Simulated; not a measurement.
# A point defect in BN: Cu interstitial, part 4 of 4

Aim: make a Cu interstitial in a supercell of 64 atoms of BN, relax it, in the charges +1, 0, and find its formation energy, moment and surroundings.

DFT PBE+D3(BJ), scalar-relativistic, plane waves, PAW.

### 13 More of the same log: Cu interstitial, charge +1, atoms relaxed at the host's cell, started again with a moment of 2 muB

The log, continued, shortened:

```text
[...]
--- Relaxed structure (2 steps of the walk, 2 accepted, 0 SCFs on fresh bases) ---
  F+E_penalty+E_count = -23995.49171414 eV   max|allowed force component| = 2.241e-2 eV/Å
  atoms:
    - { symbol: B, position: [0.9616737192000001, 0.4643922280000001, 0.5884797180000001] }
    - { symbol: B, position: [0.2873405842, 0.7845428817, 0.4149477708] }
    - { symbol: B, position: [0.2873521337, 0.5360356037, 0.6634954345000001] }
[...]
    52      N      5.3216     0.0000
    53      N      5.3262    -0.0000
    54      N      5.3256     0.0000
    55      N      5.3220     0.0000
    56      N      5.3262    -0.0000
    57      N      5.3255     0.0000
    58      N      5.3261    -0.0000
    59      N      5.3217    -0.0000
    60      N      5.3256     0.0000
    61      N      5.3219     0.0000
    62      N      5.3262    -0.0000
    63      N      5.3223     0.0000
    64     Cu     18.1180    -0.0000
  spilling = 0.006548 (of n_electrons = 274.000000)
```

Run time: 7.3 s. Hardware: 4 threads of Intel Xeon 6975P-C (Granite Rapids), shared host; peak memory 1 GiB.

Step by step:

```csv
step,energy from step 1 (eV/cell),largest force component (eV/Å)
1,0.0000,0.0224
2,0.0000,0.0224
```

Step 1 is the start. Step 2 solves the same geometry again.

Both starts end within 3 meV of each other, with 0.00 and 0.00 μB.

### 14 Formation energy and levels

| charge | E(defect cell) - E(host) (eV) | formation energy (eV) | moment over the host's (μB) | largest move (Å) | neighbours |
| --- | --- | --- | --- | --- | --- |
| +1 | -6630.335 | n/a | 0.00 | 1.26 | 2 N at 1.90 Å, 2 B at 2.38 Å, 3 B at 2.39 Å, 1 B at 2.40 Å |
| 0 | -6621.343 | 4.43 | 1.00 | 0.45 | 1 N at 2.02 Å, 1 B at 2.05 Å, 1 N at 2.19 Å, 1 B at 2.21 Å, 1 B at 2.23 Å, 1 N at 2.45 Å, 1 B at 2.54 Å, 1 B at 2.71 Å |

Atoms are taken from and returned to the elements' standard states: Cu -6625.768 eV an atom at this level. The charged cells could not be placed against the host's band edges, so their energies stand uncorrected.

### 15 Summary of results

The summary covers parts 1 to 4.

| quantity | value |
| --- | --- |
| formation energy, neutral (Γ alone, not converged) | 4.43 eV |
| moment, neutral (Γ alone) | 1.00 μB |
| nearest atoms after relaxation, one image of each, neutral | 1 N at 2.02 Å, 1 B at 2.05 Å, 1 N at 2.19 Å, 1 B at 2.21 Å, 1 B at 2.23 Å, 1 N at 2.45 Å, 1 B at 2.54 Å, 1 B at 2.71 Å |

The zone centre alone is far too coarse a mesh for this cell, so these numbers show that error and are not the defect's properties. The neutral defect changes the cell's moment by 1.00 μB. With 64 host sites the defect feels its images, so energies are good to tenths of an eV at best. Other minima may exist. Starting moments were lost in some runs.
